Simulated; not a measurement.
# C3H5F2In: single points with varied inputs

Aim: run C3H5F2In under a spread of inputs, and see what each costs and gives.

The runs use an electronic-structure code, Gaussian basis; the settings change from run to run.

## Step 1: The geometry

An earlier PBE0-D4 in a triple-zeta def2 set relaxation fixed the geometry. In takes a core potential in def2 sets; no spin-orbit term is included.

11 atoms, charge 0, spin multiplicity 1.

Atoms are counted from 1 here; the program's logs count them from 0.

Bond lengths: C1–C2 1.324 Å, C1–H7 1.090 Å, C1–H8 1.083 Å, C2–C3 1.490 Å, C2–H9 1.090 Å, C3–In4 2.136 Å, C3–H10 1.093 Å, C3–H11 1.094 Å, In4–F5 1.944 Å, In4–F6 1.944 Å. Angles: C2–C1–H7 122.6°, C2–C1–H8 121.8°, H7–C1–H8 115.5°, C1–C2–C3 127.4°, C1–C2–H9 117.8°, C3–C2–H9 114.7°, C2–C3–In4 112.6°, C2–C3–H10 111.1°, C2–C3–H11 111.1°, In4–C3–H10 107.4°, In4–C3–H11 107.5°, H10–C3–H11 106.9°, C3–In4–F5 127.0°, C3–In4–F6 126.7°, F5–In4–F6 106.2°.

## Step 2: SVWN5/x2c-TZVPPall

in.yaml

```yaml
crystal:
  periodic: [false, false, false]
  atoms:
    - {symbol: C, position_ang: [-0.533635, 1.577396, 0.149276]}
    - {symbol: C, position_ang: [-0.691462, 0.672806, -0.804919]}
    - {symbol: C, position_ang: [-0.171427, -0.723564, -0.824387]}
    - {symbol: In, position_ang: [0.971842, -1.197458, 0.916874]}
    - {symbol: F, position_ang: [0.310320, -1.948964, 2.583220]}
    - {symbol: F, position_ang: [2.894073, -1.004066, 1.133720]}
    - {symbol: H, position_ang: [0.023804, 1.375810, 1.064480]}
    - {symbol: H, position_ang: [-0.955354, 2.571765, 0.069447]}
    - {symbol: H, position_ang: [-1.265009, 0.958339, -1.686840]}
    - {symbol: H, position_ang: [0.471214, -0.892142, -1.692798]}
    - {symbol: H, position_ang: [-0.988966, -1.447023, -0.887574]}
basis:
  gaussian: {orbitals: x2c-TZVPPall}
hamiltonian: {xc: {name: SVWN5}}
```

Command:

```bash
dft run in.yaml --threads 4 --pin off --events-out ev --progress --plain --max-ram 11315MiB
```

The log of the run:

```text
Functional definition: SVWN5
  name "SVWN5"
  cite "Dirac, Proc. Camb. Phil. Soc. 26, 376 (1930) doi:10.1017/S0305004100016108"
  cite "Slater, Phys. Rev. 81, 385 (1951) doi:10.1103/PhysRev.81.385"
  cite "Vosko, Wilk & Nusair, Can. J. Phys. 58, 1200 (1980) doi:10.1139/p80-159"
  exchange = slater_x
  correlation = vwn5_c
1700 factors; their error is unknown
mean field evaluation 1: about -168425.8927 eV, gradient 9.7e1 eV
mean field evaluation 2: about -168353.3295 eV, gradient 2.1e2 eV
mean field evaluation 4: about -168444.5026 eV, gradient 2.6e1 eV
mean field evaluation 8: about -168445.8988 eV, gradient 2.0e-1 eV
mean field evaluation 16: about -168445.8741 eV, gradient 1.2e-3 eV
mean field -168445.87406653 eV, -6190.2716952307 hartree, gradient 1.8e-5 eV, S^2 0.000000; 0 other end points of the search recorded, 0 dependent functions left out
reference -168445.87411313 eV, -6190.2716969432 hartree; 45, 45 occupied and 240, 240 virtual orbitals, 1700 factors
Total energy: -168445.87411313 eV, -6190.2716969432 hartree
Relativity: scalar
```

Wall time 1.6 s (4 threads of Intel Xeon Platinum 8488C, shared host); peak memory 0.44 GiB.

## Step 3: wPBEh/def2-SVP

in.yaml: that of step 2 with these lines changed.

```diff
@@ -15,3 +15,3 @@
 basis:
-  gaussian: {orbitals: x2c-TZVPPall}
-hamiltonian: {xc: {name: SVWN5}}
+  gaussian: {orbitals: def2-SVP}
+hamiltonian: {xc: {name: wPBEh}}
```

The command is unchanged.

The log of the run (excerpt; [...] marks lines left out):

```text
Functional definition: wPBEh
  name "wPBEh"
  cite "Heyd, Scuseria & Ernzerhof, J. Chem. Phys. 118, 8207 (2003) doi:10.1063/1.1564060"
  cite "Krukau, Vydrov, Izmaylov & Scuseria, J. Chem. Phys. 125, 224106 (2006) doi:10.1063/1.2404663"
  cite "Heyd & Scuseria, J. Chem. Phys. 120, 7274 (2004) doi:10.1063/1.1668634"
  cite "Ernzerhof & Perdew, J. Chem. Phys. 109, 3313 (1998) doi:10.1063/1.476928"
  cite "Perdew, Burke & Ernzerhof, Phys. Rev. Lett. 77, 3865 (1996) doi:10.1103/PhysRevLett.77.3865"
  parent pbe
[...]
1427 factors; their error is unknown
106 factors; integrals over basis functions are off by at most 2.3e-7 eV
[...]
mean field -13785.63367741 eV, -506.6126934068 hartree, gradient 7.4e-5 eV, S^2 0.000000; 0 other end points of the search recorded, 0 dependent functions left out
reference -13785.63373337 eV, -506.6126954633 hartree; 31, 31 occupied and 90, 90 virtual orbitals, 1427 factors
Total energy: -13785.63373337 eV, -506.6126954633 hartree
```

It took 1.2 s on 4 threads of Intel Xeon Platinum 8488C, shared host; peak memory 0.28 GiB.

## Step 4: wB97M-V/def2-TZVP

This run has atoms shaken by 0.03 Å.

in.yaml

```yaml
crystal:
  periodic: [false, false, false]
  atoms:
    - {symbol: C, position_ang: [-0.556357, 1.549341, 0.164749]}
    - {symbol: C, position_ang: [-0.768215, 0.697737, -0.800845]}
    - {symbol: C, position_ang: [-0.123491, -0.753091, -0.834916]}
    - {symbol: In, position_ang: [0.931285, -1.227553, 0.928069]}
    - {symbol: F, position_ang: [0.336719, -1.893611, 2.596446]}
    - {symbol: F, position_ang: [2.919234, -0.988610, 1.151820]}
    - {symbol: H, position_ang: [-0.005844, 1.436052, 1.004635]}
    - {symbol: H, position_ang: [-0.989676, 2.595144, 0.046424]}
    - {symbol: H, position_ang: [-1.258449, 0.975060, -1.689474]}
    - {symbol: H, position_ang: [0.494549, -0.899686, -1.734900]}
    - {symbol: H, position_ang: [-0.997201, -1.421660, -0.876271]}
basis:
  gaussian: {orbitals: def2-TZVP}
hamiltonian: {xc: {name: wB97M-V}}
output: {forces: true}
```

The command is unchanged.

The log of the run (excerpt; [...] marks lines left out):

```text
Functional definition: wB97M-V
  name "wB97M-V"
  cite "Mardirossian & Head-Gordon, J. Chem. Phys. 144, 214110 (2016) doi:10.1063/1.4952647"
  cite "Becke, J. Chem. Phys. 107, 8554 (1997) doi:10.1063/1.475007"
  cite "Vydrov & Van Voorhis, J. Chem. Phys. 133, 244103 (2010) doi:10.1063/1.3521275"
  # Of w^i u^j: cxij and so on, Table III.
[...]
  gx(w, u) = 1 - cx + cx01*u + cx10*w
  gss(w, u) = css00 + css04*u^4 + css10*w + css20*w^2 + css43*w^4*u^3
  gos(w, u) = cos00 + cos10*w + (cos20 + cos21*u)*w^2 + (cos60 + cos61*u)*w^6
[...]
      + integral(e_c_pw_mod_opposite_spin*gos(b97_w_opposite, b97_u_opposite)) + vv10(b, c)
1496 factors; their error is unknown
363 factors; integrals over basis functions are off by at most 1.0e-5 eV
[...]
Atom 1 at    -0.768215     0.697737    -0.800845 Å, force     2.401466    -2.721330     0.368021 eV/Å
Atom 2 at    -0.123491    -0.753091    -0.834916 Å, force    -1.574148     1.328906    -0.331948 eV/Å
Atom 3 at     0.931285    -1.227553     0.928069 Å, force     1.629375     0.605880    -0.760581 eV/Å
Atom 4 at     0.336719    -1.893611     2.596446 Å, force    -0.385609    -0.410152     0.977769 eV/Å
Atom 5 at     2.919234    -0.988610     1.151820 Å, force    -1.141302    -0.140513    -0.159256 eV/Å
Atom 6 at    -0.005844     1.436052     1.004635 Å, force     1.734048    -0.746555     2.610642 eV/Å
Atom 7 at    -0.989676     2.595144     0.046424 Å, force     0.527456    -1.423048     0.307515 eV/Å
Atom 8 at    -1.258449     0.975060    -1.689474 Å, force    -0.817662     0.292484    -0.868433 eV/Å
Atom 9 at     0.494549    -0.899686    -1.734900 Å, force    -0.266215     0.074005     0.386591 eV/Å
Atom 10 at    -0.997201    -1.421660    -0.876271 Å, force     0.471967    -0.174332    -0.163947 eV/Å
Dipole moment:    -0.672566     0.205824    -0.807944 e Å
```

It took 7.5 s on 4 threads of Intel Xeon Platinum 8488C, shared host; peak memory 0.92 GiB.

Largest force 4.821 eV/Å, dipole 5.15 D.

## Step 5: PBE-QIDH/def2-TZVPD

This run has a point charge of 1.00 e beside it, high accuracy, the search for lower states set to off.

in.yaml

```yaml
crystal:
  periodic: [false, false, false]
  atoms:
    - {symbol: C, position_ang: [-0.533635, 1.577396, 0.149276]}
    - {symbol: C, position_ang: [-0.691462, 0.672806, -0.804919]}
    - {symbol: C, position_ang: [-0.171427, -0.723564, -0.824387]}
    - {symbol: In, position_ang: [0.971842, -1.197458, 0.916874]}
    - {symbol: F, position_ang: [0.310320, -1.948964, 2.583220]}
    - {symbol: F, position_ang: [2.894073, -1.004066, 1.133720]}
    - {symbol: H, position_ang: [0.023804, 1.375810, 1.064480]}
    - {symbol: H, position_ang: [-0.955354, 2.571765, 0.069447]}
    - {symbol: H, position_ang: [-1.265009, 0.958339, -1.686840]}
    - {symbol: H, position_ang: [0.471214, -0.892142, -1.692798]}
    - {symbol: H, position_ang: [-0.988966, -1.447023, -0.887574]}
basis:
  gaussian: {orbitals: def2-TZVPD, point_charges: [{charge: 1.00, position_ang: [7.814, 0.387, -0.443]}]}
hamiltonian: {xc: {name: PBE-QIDH}}
accuracy: high
scf: {lower_state_search: off}
```

The command is unchanged.

The log of the run (excerpt; [...] marks lines left out):

```text
Functional definition: PBE-QIDH
  name "PBE-QIDH"
  cite "Brémond, Sancho-García, Pérez-Jiménez & Adamo, J. Chem. Phys. 141, 031101 (2014) doi:10.1063/1.4890314"
  cite "Perdew, Burke & Ernzerhof, Phys. Rev. Lett. 77, 3865 (1996) doi:10.1103/PhysRevLett.77.3865"
[...]
4908 factors; integrals over basis functions are off by at most 2.7e-8 eV
[...]
mean field -13776.19415974 eV, -506.2657975307 hartree, gradient 1.2e-8 eV, S^2 0.000000; 0 other end points of the search recorded, 0 dependent functions left out
9 core orbitals not correlated: weight in the atoms' cores, before any rotation towards them, 1.000 or more for the frozen orbitals, at most 0.000 for the correlated occupied ones
reference -13776.19416156 eV, -506.2657975976 hartree; 22, 22 occupied and 261, 261 virtual orbitals, 4908 factors
second order -39.05915013 eV of doubles, -0.00000000 eV of singles
Total energy: -13789.21387827 eV, -506.7442633616 hartree
Checks for a lower state left out: stability, starts, cluster_reference, orbital_swaps, neighbouring_geometries, increment
```

Wall time 17 s (4 threads of Intel Xeon Platinum 8488C, shared host); peak memory 2.5 GiB.

## Step 6: PBE-QIDH/def2-mTZVP

Options: high accuracy, the search for lower states set to full.

in.yaml: that of step 5 with these lines changed.

```diff
@@ -15,5 +15,5 @@
 basis:
-  gaussian: {orbitals: def2-TZVPD, point_charges: [{charge: 1.00, position_ang: [7.814, 0.387, -0.443]}]}
+  gaussian: {orbitals: def2-mTZVP}
 hamiltonian: {xc: {name: PBE-QIDH}}
 accuracy: high
-scf: {lower_state_search: off}
+scf: {lower_state_search: full}
```

The command is unchanged.

The log of the run (excerpt; [...] marks lines left out):

```text
Functional definition: PBE-QIDH
  name "PBE-QIDH"
  cite "Brémond, Sancho-García, Pérez-Jiménez & Adamo, J. Chem. Phys. 141, 031101 (2014) doi:10.1063/1.4890314"
  cite "Perdew, Burke & Ernzerhof, Phys. Rev. Lett. 77, 3865 (1996) doi:10.1103/PhysRevLett.77.3865"
[...]
3074 factors; integrals over basis functions are off by at most 2.6e-8 eV
[...]
mean field -13775.23119770 eV, -506.2304093283 hartree, gradient 2.4e-8 eV, S^2 0.000000; 0 other end points of the search recorded, 0 dependent functions left out
9 core orbitals not correlated: weight in the atoms' cores, before any rotation towards them, 1.000 or more for the frozen orbitals, at most 0.000 for the correlated occupied ones
reference -13775.23119975 eV, -506.2304094036 hartree; 22, 22 occupied and 115, 115 virtual orbitals, 3074 factors
second order -28.43597763 eV of doubles, -0.00000000 eV of singles
Total energy: -13784.70985896 eV, -506.5787437047 hartree
```

Wall time 6.5 s (4 threads of Intel Xeon Platinum 8488C, shared host); peak memory 0.75 GiB.

## Step 7: SVWN5/def2-TZVPD

Options: multiplicity 3, the search for lower states set to light.

in.yaml: that of step 6 with these lines changed.

```diff
@@ -15,5 +15,5 @@
 basis:
-  gaussian: {orbitals: def2-mTZVP}
-hamiltonian: {xc: {name: PBE-QIDH}}
-accuracy: high
-scf: {lower_state_search: full}
+  gaussian: {orbitals: def2-TZVPD}
+magnetization: {spin_polarized: true, initial_magnetization: 2}
+hamiltonian: {xc: {name: SVWN5}}
+scf: {lower_state_search: light}
```

The command is unchanged.

The log of the run (excerpt; [...] marks lines left out):

```text
Functional definition: SVWN5
  name "SVWN5"
  cite "Dirac, Proc. Camb. Phil. Soc. 26, 376 (1930) doi:10.1017/S0305004100016108"
  cite "Slater, Phys. Rev. 81, 385 (1951) doi:10.1103/PhysRev.81.385"
  cite "Vosko, Wilk & Nusair, Can. J. Phys. 58, 1200 (1980) doi:10.1139/p80-159"
[...]
1602 factors; their error is unknown
[...]
mean field -13727.48202279 eV, -504.4756595161 hartree, gradient 9.1e-6 eV, S^2 2.002124; 6 other end points of the search recorded, 0 dependent functions left out
reference -13727.48209839 eV, -504.4756622943 hartree; 32, 30 occupied and 260, 262 virtual orbitals, 1602 factors
Total energy: -13727.48209839 eV, -504.4756622943 hartree
```

Run time: 17 s. Hardware: 4 threads of Intel Xeon Platinum 8488C, shared host; peak memory 1.3 GiB.

⟨S²⟩ 2.002.

## Step 8: r2SCAN/def2-TZVPP

Set apart from the defaults: rVV10 dispersion.

in.yaml: that of step 7 with these lines changed.

```diff
@@ -15,5 +15,4 @@
 basis:
-  gaussian: {orbitals: def2-TZVPD}
-magnetization: {spin_polarized: true, initial_magnetization: 2}
-hamiltonian: {xc: {name: SVWN5}}
-scf: {lower_state_search: light}
+  gaussian: {orbitals: def2-TZVPP}
+hamiltonian: {xc: {name: r2SCAN}, dispersion: rvv10}
+output: {forces: true}
```

Launched as before.

The log of the run (excerpt; [...] marks lines left out):

```text
Functional definition: r2SCAN+rVV10
  name "r2SCAN+rVV10"
  cite "Furness, Kaplan, Ning, Perdew & Sun, J. Phys. Chem. Lett. 11, 8208 (2020) doi:10.1021/acs.jpclett.0c02405"
  cite "Furness, Kaplan, Ning, Perdew & Sun, J. Phys. Chem. Lett. 11, 9248 (2020) doi:10.1021/acs.jpclett.0c03077"
  cite "Vydrov & Van Voorhis, J. Chem. Phys. 133, 244103 (2010) doi:10.1063/1.3521275"
  cite "Sabatini, Gorni & de Gironcoli, Phys. Rev. B 87, 041108(R) (2013) doi:10.1103/PhysRevB.87.041108"
  cite "Ning et al., Phys. Rev. B 106, 075422 (2022) doi:10.1103/PhysRevB.106.075422"
  parent "r2scan"
[...]
1535 factors; their error is unknown
[...]
mean field -13800.09341256 eV, -507.1440788721 hartree, gradient 4.9e-5 eV, S^2 0.000000; 0 other end points of the search recorded, 0 dependent functions left out
[...]
Atom 1 at    -0.691462     0.672806    -0.804919 Å, force    -0.003833    -0.092523    -0.074902 eV/Å
Atom 2 at    -0.171427    -0.723564    -0.824387 Å, force    -0.032244    -0.028379    -0.080469 eV/Å
Atom 3 at     0.971842    -1.197458     0.916874 Å, force    -0.063898     0.072915    -0.062757 eV/Å
Atom 4 at     0.310320    -1.948964     2.583220 Å, force    -0.010304    -0.028873     0.076806 eV/Å
Atom 5 at     2.894073    -1.004066     1.133720 Å, force     0.078114     0.002460     0.026672 eV/Å
Atom 6 at     0.023804     1.375810     1.064480 Å, force     0.019983    -0.035030     0.011502 eV/Å
Atom 7 at    -0.955354     2.571765     0.069447 Å, force     0.003519    -0.007161     0.001818 eV/Å
Atom 8 at    -1.265009     0.958339    -1.686840 Å, force    -0.007739    -0.006405    -0.019089 eV/Å
Atom 9 at     0.471214    -0.892142    -1.692798 Å, force     0.003064    -0.015617    -0.005233 eV/Å
Atom 10 at    -0.988966    -1.447023    -0.887574 Å, force     0.002809    -0.015829    -0.005919 eV/Å
Dipole moment:    -0.569912     0.264079    -0.842692 e Å
```

Wall time 4.9 s (4 threads of Intel Xeon Platinum 8488C, shared host); peak memory 0.44 GiB.

Largest force 0.203 eV/Å, dipole 5.05 D.

## Step 9: SVWN5/def2-TZVPD

Options: atoms shaken by 0.08 Å, finite nuclei.

in.yaml

```yaml
crystal:
  periodic: [false, false, false]
  atoms:
    - {symbol: C, position_ang: [-0.581557, 1.748334, 0.155081]}
    - {symbol: C, position_ang: [-0.633076, 0.797302, -0.880670]}
    - {symbol: C, position_ang: [-0.139155, -0.873295, -0.757182]}
    - {symbol: In, position_ang: [1.103686, -1.323600, 1.044368]}
    - {symbol: F, position_ang: [0.242922, -1.956907, 2.598931]}
    - {symbol: F, position_ang: [2.991994, -1.001387, 1.113219]}
    - {symbol: H, position_ang: [-0.000420, 1.300239, 1.020282]}
    - {symbol: H, position_ang: [-0.976502, 2.480433, 0.187139]}
    - {symbol: H, position_ang: [-1.286562, 0.986500, -1.627319]}
    - {symbol: H, position_ang: [0.445437, -0.939460, -1.852883]}
    - {symbol: H, position_ang: [-1.082690, -1.447027, -0.985318]}
basis:
  gaussian: {orbitals: def2-TZVPD, nuclear_model: gaussian}
hamiltonian: {xc: {name: SVWN5}}
```

Launched as before.

The log of the run:

```text
Functional definition: SVWN5
  name "SVWN5"
  cite "Dirac, Proc. Camb. Phil. Soc. 26, 376 (1930) doi:10.1017/S0305004100016108"
  cite "Slater, Phys. Rev. 81, 385 (1951) doi:10.1103/PhysRev.81.385"
  cite "Vosko, Wilk & Nusair, Can. J. Phys. 58, 1200 (1980) doi:10.1139/p80-159"
  exchange = slater_x
  correlation = vwn5_c
1602 factors; their error is unknown
mean field evaluation 1: about -13709.6841 eV, gradient 9.5e1 eV
mean field evaluation 2: about -13624.3119 eV, gradient 2.0e2 eV
mean field evaluation 4: about -13726.0821 eV, gradient 3.0e1 eV
mean field evaluation 8: about -13728.4051 eV, gradient 6.4e-1 eV
mean field evaluation 16: about -13728.3640 eV, gradient 4.9e-3 eV
mean field -13728.36396922 eV, -504.5080704494 hartree, gradient 6.6e-5 eV, S^2 0.000000; 0 other end points of the search recorded, 0 dependent functions left out
reference -13728.36403100 eV, -504.5080727197 hartree; 31, 31 occupied and 261, 261 virtual orbitals, 1602 factors
Total energy: -13728.36403100 eV, -504.5080727197 hartree
```

Wall time 1.6 s (4 threads of Intel Xeon Platinum 8488C, shared host); peak memory 0.45 GiB.

## Step 10: r2SCANh/def2-TZVPD

Options: D3(BJ) with three-body dispersion, high accuracy.

in.yaml

```yaml
crystal:
  periodic: [false, false, false]
  atoms:
    - {symbol: C, position_ang: [-0.533635, 1.577396, 0.149276]}
    - {symbol: C, position_ang: [-0.691462, 0.672806, -0.804919]}
    - {symbol: C, position_ang: [-0.171427, -0.723564, -0.824387]}
    - {symbol: In, position_ang: [0.971842, -1.197458, 0.916874]}
    - {symbol: F, position_ang: [0.310320, -1.948964, 2.583220]}
    - {symbol: F, position_ang: [2.894073, -1.004066, 1.133720]}
    - {symbol: H, position_ang: [0.023804, 1.375810, 1.064480]}
    - {symbol: H, position_ang: [-0.955354, 2.571765, 0.069447]}
    - {symbol: H, position_ang: [-1.265009, 0.958339, -1.686840]}
    - {symbol: H, position_ang: [0.471214, -0.892142, -1.692798]}
    - {symbol: H, position_ang: [-0.988966, -1.447023, -0.887574]}
basis:
  gaussian: {orbitals: def2-TZVPD}
hamiltonian: {xc: {name: r2SCANh}, dispersion: d3bjatm}
accuracy: high
```

Launched as before.

The log of the run (excerpt; [...] marks lines left out):

```text
Functional definition: r2SCANh
  name "r2SCANh"
  cite "Bursch, Neugebauer, Ehlert & Grimme, J. Chem. Phys. 156, 134105 (2022) doi:10.1063/5.0086040"
  cite "Furness, Kaplan, Ning, Perdew & Sun, J. Phys. Chem. Lett. 11, 8208 (2020) doi:10.1021/acs.jpclett.0c02405"
  cite "Furness, Kaplan, Ning, Perdew & Sun, J. Phys. Chem. Lett. 11, 9248 (2020) doi:10.1021/acs.jpclett.0c03077"
  parent r2scan
[...]
4908 factors; integrals over basis functions are off by at most 2.7e-8 eV
[...]
mean field -13801.78002608 eV, -507.2060607759 hartree, gradient 7.6e-9 eV, S^2 0.000000; 0 other end points of the search recorded, 0 dependent functions left out
reference -13801.78002753 eV, -507.2060608291 hartree; 31, 31 occupied and 261, 261 virtual orbitals, 4908 factors
Total energy: -13801.84829092 eV, -507.2085694624 hartree
```

Wall time 21 s (4 threads of Intel Xeon Platinum 8488C, shared host); peak memory 2.8 GiB.

## Step 11: All runs side by side

```csv
level,charge,multiplicity,geometry,functions,energy (eV),time
SVWN5/x2c-TZVPPall,0,1,relaxed,285,-168445.874,1.6 s
wPBEh/def2-SVP,0,1,relaxed,121,-13785.634,1.2 s
wB97M-V/def2-TZVP,0,1,shaken,235,-13800.042,7.5 s
PBE-QIDH/def2-TZVPD,0,1,"relaxed, point charge",292,-13789.214,17 s
PBE-QIDH/def2-mTZVP,0,1,relaxed,146,-13784.710,6.5 s
SVWN5/def2-TZVPD,0,3,relaxed,292,-13727.482,17 s
r2SCAN/def2-TZVPP,0,1,relaxed,275,-13800.093,4.9 s
SVWN5/def2-TZVPD,0,1,shaken,292,-13728.364,1.6 s
r2SCANh/def2-TZVPD,0,1,relaxed,292,-13801.848,21 s
```

## Step 12: Outcome

| quantity | value |
| --- | --- |
| runs | 9 |
| quickest | wPBEh/def2-SVP, 1.2 s |
| slowest | r2SCANh/def2-TZVPD, 21 s |
| spread of total energies, same state and geometry | 154661.2 eV |

In words: Run time spans a factor of 17, from wPBEh/def2-SVP to r2SCANh/def2-TZVPD. The jobs differ in tasks and options as well as level. Total energies at one charge and spin differ by 154661 eV between levels, so only differences within one level mean anything. Some of these runs are scalar-relativistic and others not, which shifts the totals of all-electron atoms past neon by several eV an atom and more; core potentials, where a basis has them, take the core out of the total altogether. At the PBE0-D4/def2-TZVP geometry and in the same state, the sound runs without point charges leave forces up to 0.20 eV/Å (r2SCAN/def2-TZVPP), against 4.8 eV/Å where the atoms were moved.
